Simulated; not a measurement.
**Ge₂H₃ (doublet): trial inputs and their diagnosis at distance Ge1–H3 = 3.339 Å**

4 inputs are run for Ge₂H₃ (doublet) as typed; the log has to tell whether the result can be used and what must change.

Method: the settings change from run to run; program: unnamed code, Gaussian basis.

**1. The geometry**

The geometry derives from a PBE0/def2-TZVP stationary point (not a proven minimum). One bond is set to the value named and the two fragments are kept rigid. No spin-orbit coupling is included. The filled d shell of Ge counts as core when cores are frozen.

5 atoms, charge 0, spin multiplicity 2.

Atoms are counted from 1 here; the program's logs count them from 0.

Bond lengths: Ge1–Ge2 2.405 Å, Ge1–H4 1.548 Å, Ge2–H5 1.595 Å. Angles: Ge2–Ge1–H4 123.8°, Ge1–Ge2–H5 87.5°.

**2. Input 1**

Input file in.yaml:

```yaml
crystal:
  periodic: [false, false, false]
  atoms:
    - {symbol: Ge, position_ang: [0.000000, 0.003702, 1.173607]}
    - {symbol: Ge, position_ang: [0.000000, -0.043821, -1.230994]}
    - {symbol: H, position_ang: [0.000000, 2.605041, 3.266918]}
    - {symbol: H, position_ang: [0.000000, -1.264724, 2.060983]}
    - {symbol: H, position_ang: [0.000000, 1.551041, -1.192093]}
basis:
  gaussian: {orbitals: STO-3G, fitting: {mean_field: def2-universal-jkfit}}
magnetization: {spin_polarized: false, initial_magnetization: 1}
correlation: {method: fic_mrcisd_q_relaxed, electrons: outside_noble_gas, active_space: {window: {electrons: 5, orbitals: 3}, states: [{multiplicity: 2, weights: [1, 1]}]}}
```

Run with:

```bash
dft run in.yaml --threads 1 --pin off --events-out ev --progress --plain --max-ram 2393MiB
```

Standard output:

```text
Functional definition: HF
  name "HF"
  cite "Fock, Z. Phys. 61, 126 (1930) doi:10.1007/BF01340294"
  parent pbe
  exchange = exact_x
  correlation = 0
586 factors; integrals over basis functions are off by at most 1.6e-2 eV
mean field evaluation 1: about -111694.0366 eV, gradient 1.2e1 eV
mean field evaluation 2: about -111689.7154 eV, gradient 1.3e1 eV
mean field evaluation 4: about -111695.9281 eV, gradient 1.1e1 eV
mean field evaluation 8: about -111695.9644 eV, gradient 1.1e1 eV
mean field evaluation 16: about -111701.0430 eV, gradient 3.0e-1 eV
mean field evaluation 32: about -111696.2290 eV, gradient 1.3e1 eV
mean field evaluation 64: about -111701.0449 eV, gradient 1.0e-1 eV
mean field -111701.75246307 eV, -4104.9636888508 hartree, gradient 2.7e-6 eV, S^2 0.750000; 9 other end points of the search recorded, 0 dependent functions left out
[... 1 line left out ...]
state -111699.28141731 eV, -4104.8728795938 hartree
state -111697.10774209 eV, -4104.7929985028 hartree
contracted CI cycle   1: correlation 0.00000000 eV, 0.0000000000 hartree, residual 9.51e0 eV
contracted CI cycle   2: correlation -3.93214291 eV, -0.1445035868 hartree, residual 2.70e0 eV
contracted CI cycle   3: correlation -4.28859822 eV, -0.1576030776 hartree, residual 1.24e0 eV
contracted CI cycle   4: correlation -4.40750445 eV, -0.1619728011 hartree, residual 8.54e-1 eV
contracted CI cycle   5: correlation -4.46505134 eV, -0.1640876103 hartree, residual 5.03e-1 eV
contracted CI cycle   6: correlation -4.48605972 eV, -0.1648596540 hartree, residual 3.62e-1 eV
contracted CI cycle   7: correlation -4.49741895 eV, -0.1652770978 hartree, residual 2.53e-1 eV
contracted CI cycle   8: correlation -4.50171922 eV, -0.1654351299 hartree, residual 1.41e-1 eV
contracted CI cycle   9: correlation -4.50282188 eV, -0.1654756519 hartree, residual 6.63e-2 eV
contracted CI cycle  10: correlation -4.50307321 eV, -0.1654848882 hartree, residual 3.55e-2 eV
contracted CI cycle  11: correlation -4.50314750 eV, -0.1654876183 hartree, residual 1.93e-2 eV
contracted CI cycle  12: correlation -4.50316926 eV, -0.1654884178 hartree, residual 1.11e-2 eV
contracted CI cycle  13: correlation -4.50317868 eV, -0.1654887642 hartree, residual 8.60e-3 eV
contracted CI cycle  14: correlation -4.50318527 eV, -0.1654890063 hartree, residual 7.67e-3 eV
contracted CI cycle  15: correlation -4.50318995 eV, -0.1654891782 hartree, residual 5.26e-3 eV
contracted CI cycle  16: correlation -4.50319148 eV, -0.1654892344 hartree, residual 2.62e-3 eV
contracted CI cycle  17: correlation -4.50319184 eV, -0.1654892476 hartree, residual 1.31e-3 eV
contracted CI cycle  18: correlation -4.50319194 eV, -0.1654892514 hartree, residual 7.60e-4 eV
contracted CI cycle  19: correlation -4.50319198 eV, -0.1654892529 hartree, residual 5.40e-4 eV
contracted CI cycle  20: correlation -4.50319201 eV, -0.1654892540 hartree, residual 5.70e-4 eV
contracted CI cycle  21: correlation -4.50319204 eV, -0.1654892551 hartree, residual 4.75e-4 eV
contracted CI cycle  22: correlation -4.50319205 eV, -0.1654892555 hartree, residual 2.15e-4 eV
contracted CI cycle  23: correlation -4.50319205 eV, -0.1654892555 hartree, residual 8.66e-5 eV
contracted CI cycle  24: correlation -4.50319205 eV, -0.1654892555 hartree, residual 3.69e-5 eV
state -111699.28141731 eV, -4104.8728795938 hartree; corrected -111705.99688940 eV, -4105.1196686411 hartree
contracted CI cycle   1: correlation 0.00000000 eV, 0.0000000000 hartree, residual 9.25e0 eV
contracted CI cycle   2: correlation -4.21197316 eV, -0.1547871588 hartree, residual 6.11e0 eV
contracted CI cycle   3: correlation -6.49871110 eV, -0.2388232281 hartree, residual 2.27e0 eV
contracted CI cycle   4: correlation -6.72684408 eV, -0.2472069604 hartree, residual 9.02e-1 eV
contracted CI cycle   5: correlation -6.77293756 eV, -0.2489008646 hartree, residual 3.62e-1 eV
contracted CI cycle   6: correlation -6.78192129 eV, -0.2492310106 hartree, residual 1.93e-1 eV
[... 251 lines left out ...]
contracted CI cycle 258: correlation 4.45287356 eV, 0.1636400849 hartree, residual 7.29e0 eV
contracted CI cycle 259: correlation -6.77361536 eV, -0.2489257732 hartree, residual 2.35e-1 eV
contracted CI cycle 260: correlation 4.45287356 eV, 0.1636400849 hartree, residual 7.29e0 eV
contracted CI cycle 261: correlation -6.77361536 eV, -0.2489257732 hartree, residual 2.35e-1 eV
contracted CI cycle 262: correlation 4.45287356 eV, 0.1636400849 hartree, residual 7.29e0 eV
contracted CI cycle 263: correlation -6.77361536 eV, -0.2489257732 hartree, residual 2.35e-1 eV
contracted CI cycle 264: correlation 4.45287356 eV, 0.1636400849 hartree, residual 7.29e0 eV
contracted CI cycle 265: correlation -6.77361536 eV, -0.2489257732 hartree, residual 2.35e-1 eV
contracted CI cycle 266: correlation 4.45287356 eV, 0.1636400849 hartree, residual 7.29e0 eV
contracted CI cycle 267: correlation -6.77361536 eV, -0.2489257732 hartree, residual 2.35e-1 eV
contracted CI cycle 268: correlation 4.45287356 eV, 0.1636400849 hartree, residual 7.29e0 eV
contracted CI cycle 269: correlation -6.77361536 eV, -0.2489257732 hartree, residual 2.35e-1 eV
contracted CI cycle 270: correlation 4.45287356 eV, 0.1636400849 hartree, residual 7.29e0 eV
contracted CI cycle 271: correlation -6.77361536 eV, -0.2489257732 hartree, residual 2.35e-1 eV
contracted CI cycle 272: correlation 4.45287356 eV, 0.1636400849 hartree, residual 7.29e0 eV
contracted CI cycle 273: correlation -6.77361536 eV, -0.2489257732 hartree, residual 2.35e-1 eV
contracted CI cycle 274: correlation 4.45287356 eV, 0.1636400849 hartree, residual 7.29e0 eV
contracted CI cycle 275: correlation -6.77361536 eV, -0.2489257732 hartree, residual 2.35e-1 eV
contracted CI cycle 276: correlation 4.45287356 eV, 0.1636400849 hartree, residual 7.29e0 eV
contracted CI cycle 277: correlation -6.77361536 eV, -0.2489257732 hartree, residual 2.35e-1 eV
contracted CI cycle 278: correlation 4.45287356 eV, 0.1636400849 hartree, residual 7.29e0 eV
contracted CI cycle 279: correlation -6.77361536 eV, -0.2489257732 hartree, residual 2.35e-1 eV
contracted CI cycle 280: correlation 4.45287356 eV, 0.1636400849 hartree, residual 7.29e0 eV
contracted CI cycle 281: correlation -6.77361536 eV, -0.2489257732 hartree, residual 2.35e-1 eV
contracted CI cycle 282: correlation 4.45287356 eV, 0.1636400849 hartree, residual 7.29e0 eV
contracted CI cycle 283: correlation -6.77361536 eV, -0.2489257732 hartree, residual 2.35e-1 eV
contracted CI cycle 284: correlation 4.45287356 eV, 0.1636400849 hartree, residual 7.29e0 eV
contracted CI cycle 285: correlation -6.77361536 eV, -0.2489257732 hartree, residual 2.35e-1 eV
contracted CI cycle 286: correlation 4.45287356 eV, 0.1636400849 hartree, residual 7.29e0 eV
contracted CI cycle 287: correlation -6.77361536 eV, -0.2489257732 hartree, residual 2.35e-1 eV
contracted CI cycle 288: correlation 4.45287356 eV, 0.1636400849 hartree, residual 7.29e0 eV
contracted CI cycle 289: correlation -6.77361536 eV, -0.2489257732 hartree, residual 2.35e-1 eV
contracted CI cycle 290: correlation 4.45287356 eV, 0.1636400849 hartree, residual 7.29e0 eV
contracted CI cycle 291: correlation -6.77361536 eV, -0.2489257732 hartree, residual 2.35e-1 eV
contracted CI cycle 292: correlation 4.45287356 eV, 0.1636400849 hartree, residual 7.29e0 eV
contracted CI cycle 293: correlation -6.77361536 eV, -0.2489257732 hartree, residual 2.35e-1 eV
contracted CI cycle 294: correlation 4.45287356 eV, 0.1636400849 hartree, residual 7.29e0 eV
contracted CI cycle 295: correlation -6.77361536 eV, -0.2489257732 hartree, residual 2.35e-1 eV
contracted CI cycle 296: correlation 4.45287356 eV, 0.1636400849 hartree, residual 7.29e0 eV
contracted CI cycle 297: correlation -6.77361536 eV, -0.2489257732 hartree, residual 2.35e-1 eV
contracted CI cycle 298: correlation 4.45287356 eV, 0.1636400849 hartree, residual 7.29e0 eV
contracted CI cycle 299: correlation -6.77361536 eV, -0.2489257732 hartree, residual 2.35e-1 eV
contracted CI cycle 300: correlation 4.45287356 eV, 0.1636400849 hartree, residual 7.29e0 eV
state -111697.10774209 eV, -4104.7929985028 hartree; corrected -111688.35701569 eV, -4104.4714152392 hartree
WARN: 1 active orbitals are nearly empty or full. The corrections depend on them more than the energy does, and are more stable in an active space without them
WARN: the results are in doubt because the state at -111697.10774209 eV, -4104.7929985028 hartree has the weight 0.49 in contracted CI; more orbitals belong in the active space
WARN: the results are in doubt because the states' residual is 7.3e0 eV, above 1.7e-3 eV
Total energy: -111697.17695254 eV, -4104.7955419401 hartree
In doubt: the state at -111697.10774209 eV, -4104.7929985028 hartree has the weight 0.49 in contracted CI; more orbitals belong in the active space
In doubt: the states' residual is 7.3e0 eV, above 1.7e-3 eV
```

Run time: 8 s. Hardware: 1 thread of AMD EPYC 9R14, shared host.

Diagnosis: The run did not converge.

**3. Input 2**

Input file in.yaml:

```yaml
crystal:
  periodic: [false, false, false]
  atoms:
    - {symbol: Ge, position_ang: [0.000000, 0.003702, 1.173607]}
    - {symbol: Ge, position_ang: [0.000000, -0.043821, -1.230994]}
    - {symbol: H, position_ang: [0.000000, 2.605041, 3.266918]}
    - {symbol: H, position_ang: [0.000000, -1.264724, 2.060983]}
    - {symbol: H, position_ang: [0.000000, 1.551041, -1.192093]}
basis:
  gaussian: {orbitals: def2-mTZVP}
correlation: {method: fic_mrcisd_q, electrons: outside_noble_gas, active_space: {window: {electrons: 3, orbitals: 3}}}
magnetization: {spin_polarized: true, initial_magnetization: 1}
```

Launched as before.

Standard output:

```text
Error: invalid value for `correlation.active_space`: it starts from restricted Hartree–Fock orbitals; set hamiltonian.xc: hf without magnetization.spin_polarized
```

Run time: 0.03 s. Hardware: 1 thread of AMD EPYC 9R14, shared host.

Diagnosis: The run was refused. An active space is asked on unrestricted orbitals. To mend it, drop spin_polarized: true.

**4. Input 3**

Input file in.yaml:

```yaml
crystal:
  periodic: [false, false, false]
  atoms:
    - {symbol: Ge, position_ang: [0.000000, 0.003702, 1.173607]}
    - {symbol: Ge, position_ang: [0.000000, -0.043821, -1.230994]}
    - {symbol: H, position_ang: [0.000000, 2.605041, 3.266918]}
    - {symbol: H, position_ang: [0.000000, -1.264724, 2.060983]}
    - {symbol: H, position_ang: [0.000000, 1.551041, -1.192093]}
basis:
  gaussian: {orbitals: cc-pVDZ}
magnetization: {spin_polarized: false, initial_magnetization: 1}
hamiltonian: {xc: pbe}
correlation: {method: fic_mrcisd_q, electrons: outside_noble_gas, active_space: {window: {electrons: 3, orbitals: 3}}}
accuracy: high
```

Launched as before.

Standard output:

```text
Error: invalid value for `correlation.active_space`: it starts from restricted Hartree–Fock orbitals; set hamiltonian.xc: hf without magnetization.spin_polarized
```

Run time: 0.03 s. Hardware: 1 thread of AMD EPYC 9R14, shared host.

What is wrong: The run was refused. An active space is asked on a functional's orbitals. To mend it, start from Hartree-Fock.

**5. Input 4**

Input file in.yaml:

```yaml
crystal:
  periodic: [false, false, false]
  atoms:
    - {symbol: Ge, position_ang: [0.000000, 0.003702, 1.173607]}
    - {symbol: Ge, position_ang: [0.000000, -0.043821, -1.230994]}
    - {symbol: H, position_ang: [0.000000, 2.605041, 3.266918]}
    - {symbol: H, position_ang: [0.000000, -1.264724, 2.060983]}
    - {symbol: H, position_ang: [0.000000, 1.551041, -1.192093]}
basis:
  gaussian: {orbitals: cc-pVDZ}
magnetization: {spin_polarized: false, initial_magnetization: 1}
correlation: {method: sc_nevpt2, electrons: outside_noble_gas, active_space: {window: {electrons: 1, orbitals: 3}, states: [{multiplicity: 2, weights: [0.5, 0.5, 0.5, 1]}]}}
```

The command is unchanged.

Standard output:

```text
Functional definition: HF
  name "HF"
  cite "Fock, Z. Phys. 61, 126 (1930) doi:10.1007/BF01340294"
  parent pbe
  exchange = exact_x
  correlation = 0
1367 factors; integrals over basis functions are off by at most 1.7e-7 eV
mean field evaluation 1: about -112984.6473 eV, gradient 1.4e1 eV
mean field evaluation 2: about -112984.6675 eV, gradient 1.4e1 eV
mean field evaluation 4: about -112985.7069 eV, gradient 9.1e0 eV
mean field evaluation 8: about -112986.6100 eV, gradient 2.5e-1 eV
mean field evaluation 16: about -112982.0889 eV, gradient 1.1e1 eV
mean field evaluation 32: about -112986.6123 eV, gradient 5.4e-5 eV
mean field evaluation 64: about -112987.5614 eV, gradient 1.9e-6 eV
mean field evaluation 96: about -112986.3702 eV, gradient 4.1e0 eV
mean field evaluation 128: about -112987.7527 eV, gradient 2.9e-1 eV
mean field evaluation 160: about -112987.5614 eV, gradient 9.7e-7 eV
mean field -112987.76041364 eV, -4152.2236093464 hartree, gradient 3.5e-6 eV, S^2 0.750000; 10 other end points of the search recorded, 0 dependent functions left out
reference -112987.69292870 eV, -4152.2211293207 hartree; 34, 33 occupied and 35, 36 virtual orbitals, 1367 factors
Error: 4 states are sought, and the space of determinants holds 3 states of this symmetry and spin
```

Run time: 13 s. Hardware: 1 thread of AMD EPYC 9R14, shared host.

Diagnosis: The run stopped with an error. It says: «4 states are sought, and the space of determinants holds 3 states of this symmetry and spin». Cure: ask for fewer states or enlarge the space.

**6. How the runs ended**

```tsv
input	level	ended	cause	time
1	MRCISD+Q(relaxed)(5,3)/STO-3G	not converged	see the log	8 s
2	MRCISD+Q(3,3)/def2-mTZVP	refused	an active space is asked on unrestricted orbitals	0.03 s
3	MRCISD+Q(3,3)/cc-pVDZ	refused	an active space is asked on a functional's orbitals	0.03 s
4	NEVPT2(1,3)/cc-pVDZ	stopped by an error	4 states are sought, and the space of determinants holds 3 states of this symmetry and spin	13 s
```

1 not converged, 2 refused, 1 stopped by an error.
